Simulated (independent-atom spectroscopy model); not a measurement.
# Characterising GdCdPd on paper

Aim: from the formula and density of GdCdPd, work out its X-ray refractive index, its fluorescence spectrum, its electron mean free paths and its thin-foil X-ray spectrum.

Program: independent-atom spectroscopy model, version 2. Model: independent atoms, textbook formulas over atomic cross sections; no chemical shifts or fine structure; level and line energies, yields and scattering factors come from tables. All values are calculated, but those marked as tabulated.

## (1) The sample

- formula: GdCdPd
- density: 9.605 g/cm³ (from a deposited cell)
- molar mass: 376.08 g/mol
- atoms per volume: 46.1 per nm³

```tsv
element	atoms (%)	mass (%)
Gd	33.3	41.8
Cd	33.3	29.9
Pd	33.3	28.3
```

## (2) X-ray refractive index

Model: refractive index n = 1 - delta + i beta from Henke atomic scattering factors, independent atoms (rough under about 100 eV); 1/e length of the intensity, critical angle sqrt(2 delta) where beta is under 0.3 delta.

Input values:

```json
{
  "elements": ["Gd", "Cd", "Pd"],
  "counts": [1, 1, 1],
  "density": 9.605,
  "photon_energy": [265.0, 1253.6, 3920.0, 4510.8, 5414.7, 5630.0, 11000.0, 12398.4, 22162.9]
}
```

Units: density in g/cm³, photon_energy in eV.

Result record (digits trimmed):

```text
status: converged
delta: [0.0079676, 0.00070268, 9.6423e-05, 7.6881e-05, 5.4528e-05, 5.0495e-05, 1.3733e-05, 1.0836e-05, 3.3345e-06]
beta: [0.0032087, 0.00045079, 2.4778e-05, 1.6095e-05, 8.4214e-06, 7.3217e-06, 1.2526e-06, 8.0711e-07, 9.2632e-08]
attenuation_length [um]: [0.11603, 0.17459, 1.0158, 1.359, 2.1637, 2.3935, 7.1609, 9.8596, 48.058]
critical_angle [deg]: ["-", "-", 0.79566, 0.71047, 0.59834, 0.57579, 0.30028, 0.26673, 0.14796]
electron_density [1/A^3]: 2.4302
```

The same by photon energy:

```tsv
energy (eV)	λ (nm)	δ	β	β/δ	1/e length (μm)
265.00	4.679	0.00797	0.00321	0.40	0.116
1253.6	0.9890	7.03e-04	4.51e-04	0.64	0.175
3920.0	0.3163	9.64e-05	2.48e-05	0.26	1.02
4510.8	0.2749	7.69e-05	1.61e-05	0.21	1.36
5414.7	0.2290	5.45e-05	8.42e-06	0.15	2.16
5630.0	0.2202	5.05e-05	7.32e-06	0.14	2.39
11000	0.1127	1.37e-05	1.25e-06	0.091	7.16
12398	0.1000	1.08e-05	8.07e-07	0.074	9.86
22163	0.05594	3.33e-06	9.26e-08	0.028	48.1
```

## (3) Fluorescence lines

Model: primary fluorescence of a thick sample under monochromatic X-rays (Sherman equation, cascade cross sections of xraylib); no secondary enhancement or detector response; lines over 1 keV and 0.3 percent, close pairs merged; depth is the 1/e depth of the way in and out.

Input values:

```json
{
  "elements": ["Gd", "Cd", "Pd"],
  "counts": [1, 1, 1],
  "density": 9.605,
  "photon_energy": 12.0,
  "incidence_angle": 90,
  "take_off_angle": 30
}
```

Units: density in g/cm³, photon_energy in keV, incidence_angle in degrees, take_off_angle in degrees.

Result record (digits trimmed):

```text
status: converged
line_element: ["Gd", "Pd", "Pd", "Pd", "Cd", "Pd", "Cd", "Cd", "Cd", "Gd", "Gd", "Gd", "Gd", "Gd", "Gd", "Gd", "Gd", "Gd", "Gd"]
line_name: ["Ma1+2", "La1+2", "Lb1", "Lb3+4", "La1+2", "Lb2+15", "Lb1", "Lb3+4", "Lb2+15", "Ll", "Ln", "La1+2", "Lb4", "Lb1", "Lb3", "Lb6", "Lb2+15", "Lg1", "Lg2+3"]
line_energy [keV]: [1.1851, 2.8381, 2.9903, 3.0625, 3.1331, 3.1718, 3.3165, 3.3886, 3.5282, 5.362, 6.0495, 6.0543, 6.6873, 6.7131, 6.8316, 6.867, 7.1023, 7.7898, 8.0976]
line_intensity [% of strongest]: [0.59002, 4.453, 1.9625, 0.83368, 7.3677, 0.46502, 2.6307, 0.97812, 0.63923, 3.1382, 1.6078, 100.0, 12.403, 74.892, 18.53, 1.2742, 24.027, 13.251, 7.0345]
line_depth [um]: [0.14847, 0.51515, 0.57953, 0.61234, 0.64545, 0.66394, 0.54737, 0.50665, 0.5556, 0.96629, 1.2705, 1.2728, 1.5855, 1.5988, 1.6601, 1.6785, 1.8027, 1.6127, 1.5245]
```

Spectrum (XRF), without widths or background.

```
 Gd Mα1+2 1.185     0.590 
 Pd Lα1+2 2.838      4.45 #
   Pd Lβ1 2.990      1.96 #
 Pd Lβ3+4 3.062     0.834 
 Cd Lα1+2 3.133      7.37 ##
Pd Lβ2+15 3.172     0.465 
   Cd Lβ1 3.317      2.63 #
 Cd Lβ3+4 3.389     0.978 
Cd Lβ2+15 3.528     0.639 
    Gd Lℓ 5.362      3.14 #
    Gd Lη 6.050      1.61 #
 Gd Lα1+2 6.054       100 ################################
   Gd Lβ4 6.687      12.4 ####
   Gd Lβ1 6.713      74.9 ########################
   Gd Lβ3 6.832      18.5 ######
   Gd Lβ6 6.867      1.27 
Gd Lβ2+15 7.102      24.0 ########
   Gd Lγ1 7.790      13.3 ####
 Gd Lγ2+3 8.098      7.03 ##
```
(% of the strongest)

## (4) Electron mean free paths

Model: electron mean free paths: inelastic by TPP-2M with the stated gap parameter, elastic and transport from Dirac partial-wave cross sections of free atoms, attenuation length as the inelastic path times 1 - 0.738 albedo.

Input values:

```json
{
  "elements": ["Gd", "Cd", "Pd"],
  "counts": [1, 1, 1],
  "density": 9.605,
  "electron_energy": [200.0, 300.0, 700.0, 1200.0, 2770.0, 3000.0, 5000.0, 6130.0],
  "valence_electrons": 31,
  "tpp_gap_parameter": 0.0
}
```

Units: density in g/cm³, electron_energy in eV, tpp_gap_parameter in eV.

Result record (digits trimmed):

```text
status: converged
inelastic [nm]: [0.57103, 0.70967, 1.2365, 1.8367, 3.527, 3.7603, 5.6997, 6.7453]
elastic [nm]: [0.37917, 0.46931, 0.70701, 0.91613, 1.4064, 1.4671, 1.9502, 2.2027]
transport [nm]: [1.282, 1.4465, 2.6223, 4.6303, 13.065, 14.505, 29.515, 39.83]
albedo: [0.30816, 0.32913, 0.32044, 0.28401, 0.21257, 0.20587, 0.16185, 0.14483]
attenuation_length [nm]: [0.44117, 0.53729, 0.9441, 1.4518, 2.9737, 3.1889, 5.0189, 6.0243]
plasmon_energy [eV]: 25.626
```

```tsv
energy (eV)	inelastic (nm)	elastic (nm)	transport (nm)	3 × attenuation length (nm)
200.0	0.571	0.379	1.28	1.32
300.0	0.710	0.469	1.45	1.61
700.0	1.24	0.707	2.62	2.83
1200	1.84	0.916	4.63	4.36
2770	3.53	1.41	13.1	8.92
3000	3.76	1.47	14.5	9.57
5000	5.70	1.95	29.5	15.1
6130	6.75	2.20	39.8	18.1
```

## (5) X-ray lines from a thin foil

Model: thin-foil X-ray emission: photons = atoms x relativistic binary-encounter-Bethe cross section (averaged denominator) with Coster-Kronig feeding x tabulated yield and branching; no absorption or detector response; main K, L (from Ca) and M (from Gd) lines over 0.5 percent, close pairs merged.

Input values:

```json
{
  "elements": ["Gd", "Cd", "Pd"],
  "counts": [1, 1, 1],
  "density": 9.605,
  "beam_energy": 200.0,
  "range_end": 20
}
```

Units: density in g/cm³, beam_energy in keV, range_end in keV.

Result record (digits trimmed):

```text
status: converged
line_element: ["Gd", "Gd", "Pd", "Pd", "Cd", "Pd", "Cd", "Pd", "Pd", "Pd", "Cd", "Pd", "Cd", "Pd", "Cd", "Cd", "Cd", "Pd", "Cd", "Cd", "Gd", "Gd", "Gd", "Gd", "Gd", "Gd", "Gd", "Gd", "Gd", "Gd"]
line_name: ["Ma1+2", "Mb", "Ll", "Ln", "Ll", "La1+2", "Ln", "Lb1", "Lb3+4", "Lb6", "La1+2", "Lb2+15", "Lb1", "Lg1", "Lb3+4", "Lb6", "Lb2+15", "Lg2+3", "Lg1", "Lg2+3", "Ll", "Ln", "La1+2", "Lb4", "Lb1", "Lb3", "Lb6", "Lb2+15", "Lg1", "Lg2+3"]
line_energy [keV]: [1.1851, 1.2171, 2.5034, 2.6604, 2.7673, 2.8381, 2.9568, 2.9903, 3.0625, 3.0869, 3.1331, 3.1718, 3.3165, 3.3288, 3.3886, 3.4299, 3.5282, 3.5532, 3.7177, 3.9511, 5.362, 6.0495, 6.0543, 6.6873, 6.7131, 6.8316, 6.867, 7.1023, 7.7898, 8.0976]
line_intensity [% of strongest]: [52.392, 20.927, 3.7376, 1.1112, 3.6511, 100.0, 1.1081, 37.142, 8.625, 0.69428, 97.823, 8.1025, 37.81, 3.0896, 9.5767, 0.7086, 9.8596, 1.5037, 3.8936, 1.7778, 3.7472, 1.0983, 90.655, 7.8563, 40.655, 11.21, 0.87586, 15.379, 7.131, 4.6341]
```

Spectrum (EDX); heights are relative areas.

```
 Gd Mα1+2 1.185      52.4 #################
    Gd Mβ 1.217      20.9 #######
    Pd Lℓ 2.503      3.74 #
    Pd Lη 2.660      1.11 
    Cd Lℓ 2.767      3.65 #
 Pd Lα1+2 2.838       100 ################################
    Cd Lη 2.957      1.11 
   Pd Lβ1 2.990      37.1 ############
 Pd Lβ3+4 3.062      8.62 ###
   Pd Lβ6 3.087     0.694 
 Cd Lα1+2 3.133      97.8 ###############################
Pd Lβ2+15 3.172      8.10 ###
   Cd Lβ1 3.317      37.8 ############
   Pd Lγ1 3.329      3.09 #
 Cd Lβ3+4 3.389      9.58 ###
   Cd Lβ6 3.430     0.709 
Cd Lβ2+15 3.528      9.86 ###
 Pd Lγ2+3 3.553      1.50 
   Cd Lγ1 3.718      3.89 #
 Cd Lγ2+3 3.951      1.78 #
    Gd Lℓ 5.362      3.75 #
    Gd Lη 6.050      1.10 
 Gd Lα1+2 6.054      90.7 #############################
   Gd Lβ4 6.687      7.86 ###
   Gd Lβ1 6.713      40.7 #############
   Gd Lβ3 6.832      11.2 ####
   Gd Lβ6 6.867     0.876 
Gd Lβ2+15 7.102      15.4 #####
   Gd Lγ1 7.790      7.13 ##
 Gd Lγ2+3 8.098      4.63 #
```
(% of the strongest)

## (6) What came out

| quantity | value |
| --- | --- |
| δ, β at 22163 eV | 3.33e-06, 9.26e-08 |
| 1/e length at 22163 eV | 48.1 μm |
| critical angle there | 0.148° |
| strongest fluorescence line | Gd Lα1+2, 6.054 keV |
| depth of that line | 1.27 μm |
| inelastic path at 1200 eV | 1.84 nm |
| attenuation length there | 1.45 nm |
| free-electron plasmon energy | 25.6 eV |
| strongest thin-foil line | Pd Lα1+2, 2.838 keV |

What this shows: From 265.0 to 22163 eV the 1/e length grows by a factor of 410. The strongest feature of the fluorescence is Gd Lα1+2 at 6.054 keV. With 33 % of the atoms, Gd carries 93 % of the listed signal. Three attenuation lengths at 1200 eV make 4.4 nm, the depth that gives 95 % of the signal at normal exit. Above that the inelastic path grows about as energy to the power 0.80. The strongest feature of the thin-foil spectrum is Pd Lα1+2 at 2.838 keV. With 33 % of the atoms, Gd carries 44 % of the listed signal. Cd Lα1+2 follows closely at 98 %. Pd Lβ3+4 and Cd Lα1+2 lie only 71 eV apart and may overlap, as may others. Independent atoms give no chemical shifts, near-edge structure or detector effects.
